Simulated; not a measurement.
# CsCaF3: one candidate structure, part 2 of 2

Aim: relax CsCaF3 from this start, structure listed in a database for this formula (Pm-3m, No. 221), and see where it ends.

DFT PBE, scalar-relativistic, plane waves, PAW. The steps go on from the part before.

### 4 Variant: ecutwfc 550 eV, eigensolver.kind davidson

Contents of input.yaml:

```yaml
crystal:
  lattice:
    - [4.5790334701, 0.0, 0.0]
    - [0.0, 4.5790334701, 0.0]
    - [0.0, 0.0, 4.5790334701]
  atoms:
    - { symbol: Cs, position: [0.0, 0.0, 0.0] }
    - { symbol: Ca, position: [0.5, 0.5, 0.5] }
    - { symbol: F, position: [0.0, 0.5, 0.5] }
    - { symbol: F, position: [0.5, 0.0, 0.5] }
    - { symbol: F, position: [0.5, 0.5, 0.0] }
basis:
  ecutwfc: "550 eV"
kpoints:
  mp_grid: { grid: [6, 6, 6] }
hamiltonian:
  xc: pbe
scf:
  occupations: { method: gaussian, width: 0.02 }
  eigensolver: { kind: davidson }
output:
  forces: true
  eigenvalues: true
  stress: true
```

Run with:

```sh
$ dft run input.yaml --threads 1 --pin off --max-ram 2560MiB --backend cpu --events-out ev --progress --plain --runs-dir out
```

Log:

```text
Warning: RAYON_NUM_THREADS=1 ignored (pool sized by the plan → 1); use --threads N
Engine: dft, aarch64-unknown-linux-gnu
Pseudopotentials: kind: paw
Pseudopotential: Cs, paw, valence charge 9, recommended cutoff 420 eV (normal), Cs.paw
Pseudopotential: Ca, paw, valence charge 10, recommended cutoff 420 eV (normal), Ca.paw
Pseudopotential: F, paw, valence charge 7, recommended cutoff 420 eV (normal), F.paw
Functional definition: PBE
  parameter kappa = 0.804
  parameter beta = 0.06672455060314922
  exchange = pbe_x(kappa = kappa, mu = beta*pi^2/3)
  correlation = pbe_c(beta = beta)
Crystal: 5 atoms, lattice volume = 96.011 Å³
Basis set: ecut = 550 eV, 2801 PW (Γ), exchange–correlation on 72×72×72 points (8 copies of the dense FFT grid, shifted against one another)
Bands: 25, of which v1, the nominal top of the filled ones, is band 20 counted from 1 (19 counted from 0)
Symmetry: 48 space group operations
Space group: Pm-3m (ITA 221), of the structure as read, at distance tolerance 4.6e-5 Å
k-points: 20 of 216
Non-local potential: Cs, projectors of the file, l = 0: 3, l = 1: 2, l = 2: 2, l = 3: 2
Non-local potential: Ca, projectors of the file, l = 0: 3, l = 1: 2, l = 2: 2
Non-local potential: F, projectors of the file, l = 0: 2, l = 1: 2, l = 2: 1
PAW form: soft (Blöchl's): semilocal exchange-correlation on the pseudo side does not see the compensation charge
PAW one-centre angular grid: Cs, 194 points (default); XC on 64 Gauss nodes
PAW one-centre angular grid: Ca, 110 points (default); XC on 64 Gauss nodes
PAW one-centre angular grid: F, 110 points (default); XC on 64 Gauss nodes
Initial density: superposition of atomic densities (neutral atoms: chi_scale 0, normalization atom), corrected by the library's trained network
Initial wavefunctions: pseudopotential atomic-orbital guess
Functional: x = pbe(κ = 0.804, μ = 0.2195149727645171), c = pbe(β = 0.06672455060314922)
SCF iter   1: F=—  HF=-9921.708452 eV  |F-HF|=—  |Δ(HF+E_count)|=         —  Δρ=6.42e-4  dr2=8.55e-5  ethr=1.77e-3  ⟨swp⟩=15.7  Hψ=2912  notcnv=1
preconditioner: auto → Resta (q_TF=auto, 2.358 Å⁻¹)  ε∞=3.0  [insulator: Δε(μ)=6.934 eV  Ē_g=16.635 eV  σ=0.020 eV  W_gap=1.00  n_scr=18 (ndim 8)  ℏωp=23.4 eV  f_vac=0.033  D(μ)=0.00/eV (n_scr^D=0)  ε∞_Penn≈3.0]
SCF iter   2: F=—  HF=-9921.709536 eV  |F-HF|=—  |Δ(HF+E_count)|=   1.08e-3  Δρ=2.95e-4  dr2=1.69e-5  ethr=2.14e-7  ⟨swp⟩=7.8  Hψ=2539  notcnv=0  defer=51
SCF iter   3: F=—  HF=-9921.709635 eV  |F-HF|=—  |Δ(HF+E_count)|=   9.88e-5  Δρ=9.64e-5  dr2=2.45e-6  ethr=4.24e-8  ⟨swp⟩=4.0  Hψ=1093  notcnv=0  defer=17
automatic band count: iteration 3 solves 24 bands in place of 25: the levels show a gap, and the empty bands left out lie too high to hold charge; the band table lists the bands solved (type scf.n_extra_bands for more)
iter 4 solved again at ethr=5.55e-10 eV; its pass at ethr=6.12e-9 eV (dr2=2.22e-7 eV) is discarded
SCF iter   4: F=—  HF=-9921.709643 eV  |F-HF|=—  |Δ(HF+E_count)|=   8.16e-6  Δρ=1.72e-5  dr2=2.25e-7  ethr=5.55e-10  ⟨swp⟩=3.1  Hψ=2201  notcnv=0  defer=9
iter 5 did not close the SCF: its close was put off for the readings that it lacked (scf_convergence_deferred on its scf_iter line)
SCF iter   5: F=-9921.709643 eV  HF=-9921.709643 eV  |F-HF|=4.89e-8  |Δ(HF+E_count)|=   9.46e-8  Δρ=6.86e-6  dr2=5.10e-8  ethr=5.55e-10  ⟨swp⟩=3.2  Hψ=996  notcnv=0  defer=6
SCF iter   6: F=-9921.709643 eV  HF=-9921.709643 eV  |F-HF|=2.24e-10  |Δ(HF+E_count)|=   6.44e-8  Δρ=1.40e-6  dr2=1.27e-9  ethr=1.28e-10  ⟨swp⟩=3.1  Hψ=1193  notcnv=0  defer=3
SCF 1 converged in 6 iterations: F = -9921.709643 eV  dr2 = 1.27e-9
  Residual-converged pass: ⟨swp⟩=3.0  Hψ=1150  notcnv=0  max |occ|·‖R‖ = 6.3e-6 eV (tolerance 6.7e-6 eV)  dr2=1.21e-9  dr2_onsite=8.78e-11  max |Δocc| = 0.0e0
SCF converged after 6 iterations
Free energy (F): -9921.709643 eV
Harris-Foulkes:  -9921.709643 eV  (|F-HF|=2.24e-10)
Internal energy: -9921.709643 eV  (E = F + TS)
E sigma→0 (E₀):  -9921.709643 eV
Fermi energy:    5.826415 eV
--- Per-component energies (eV) ---
  E_band       = -265.120647
  E_kinetic    = 1042.151463
  E_local      = -2926.641866  (includes V_loc(G=0)·N_el)
  E_nonlocal   = 313.942164
  E_hartree    = 1098.591095
  E_xc         = -554.226130
  E_vxc        = -608.625313  (∫ρ·V_xc dr)
  E_paw        = -6526.430611  (= ΣΔE_a)
  E_vpaw       = -283.128797  (= ΣTr[D̂ρ^β])
  E_aug_tail   = 0.001389  (compensation charges beyond the density's cutoff)
  E_ewald      = -2369.097147
  E_smearing   = -0.000000  (= −TS)
  E_closure    = -0.000000  (closes the sum)
  Σ components = -9921.709643   (vs F -9921.709643, Δ=0.00e0)
--- Forces (eV/Å), atoms counted from 1 ---
  atom   1  Cs    -0.00000000     0.00000000    -0.00000000
  atom   2  Ca     0.00000000     0.00000000    -0.00000000
  atom   3  F      0.00000000     0.00000000    -0.00000000
  atom   4  F      0.00000000    -0.00000000    -0.00000000
  atom   5  F     -0.00000000    -0.00000000     0.00000000
  max |Σ_I F_I| component: 8.30e-29 eV/Å
--- Stress (GPa, compression-positive) ---
        0.042726      -0.000000       0.000000
        0.000000       0.042726       0.000000
        0.000000       0.000000       0.042726
  P = ⅓ Tr σ = 0.0427 GPa (0.427 kbar)
--- Band table (eV; the first three rows and the last of 20) ---
  k-point 0: bands = ["-33.5420", "-16.8217", "-16.6391", "-16.6391", "-15.0140", "-14.6372", "-14.6372", "-14.6372", "-1.9820", "-1.9820", "-1.9820", "1.7021", "1.7021", "1.7021", "2.0057", "2.0057", "2.0057", "2.3079", "2.3079", "2.3079", "9.2914", "10.4677", "10.4677", "10.7986"]
  k-point 1: bands = ["-33.5412", "-16.8684", "-16.7065", "-16.6386", "-15.0265", "-14.6364", "-14.6364", "-14.4616", "-2.0025", "-1.9561", "-1.9561", "1.5436", "1.6829", "1.6829", "1.9710", "1.9739", "1.9739", "2.1263", "2.2672", "2.2672", "9.6873", "10.6630", "10.8192", "10.8825"]
  k-point 2: bands = ["-33.5397", "-17.0366", "-16.7238", "-16.6376", "-15.0503", "-14.6347", "-14.6347", "-14.1519", "-2.0430", "-1.9021", "-1.9021", "1.2036", "1.6125", "1.6125", "1.8346", "1.9036", "1.9565", "1.9565", "2.1728", "2.1728", "10.4866", "11.0786", "11.1171", "11.4442"]
  k-point 19: bands = ["-33.5326", "-17.0946", "-17.0946", "-17.0946", "-15.0483", "-14.0069", "-14.0069", "-14.0069", "-2.3888", "-2.3888", "-2.3888", "0.6955", "1.1685", "1.1685", "1.8479", "1.8479", "1.8479", "2.3614", "2.3614", "2.3614", "11.1918", "11.1918", "11.1918", "12.2215"]
```

It took 5.1 s on 1 thread of Arm Neoverse V2, shared host; peak memory 0.37 GiB.

| run | ending | energy change | pressure (GPa) | gap (eV) | force (eV/Å) | cycles | time |
| --- | --- | --- | --- | --- | --- | --- | --- |
| step 3 | converged | 0 | 0.0 | 6.93 | 0.00 | - | 13 s |
| variant | converged | -2.8 meV/atom | 0.0 | 6.93 | 0.00 | 6 | 5.1 s |

Changing the cutoff and solver moves the energy by -2.8 meV/atom. More plane waves (550 against 420 eV) lower the energy, so the reference carries about that much basis error.

### 5 Results

What follows sums up all 2 parts. Changes of volume or cell count from the first structure of part 1.

Formation energies count from the elements, computed with the same settings in runs not shown here.

| quantity | value |
| --- | --- |
| cell | a = 4.579 Å, b = 4.579 Å, c = 4.579 Å, α = 90.00°, β = 90.00°, γ = 90.00° |
| space group | Pm-3m (No. 221) |
| volume | 19.20 Å³/atom |
| gap on the mesh | 6.93 eV |
| formation energy from the elements | -3.458 eV/atom |

In words: The space group stayed Pm-3m, and from the first guess the volume went from 18.48 to 19.20 Å³/atom. With -3.46 eV/atom it lies under the elements, which doesn't yet make it stable against other compounds of them.

These are semilocal Kohn-Sham gaps, which aren't the measured quantity. Such gaps usually fall short of the measured ones.
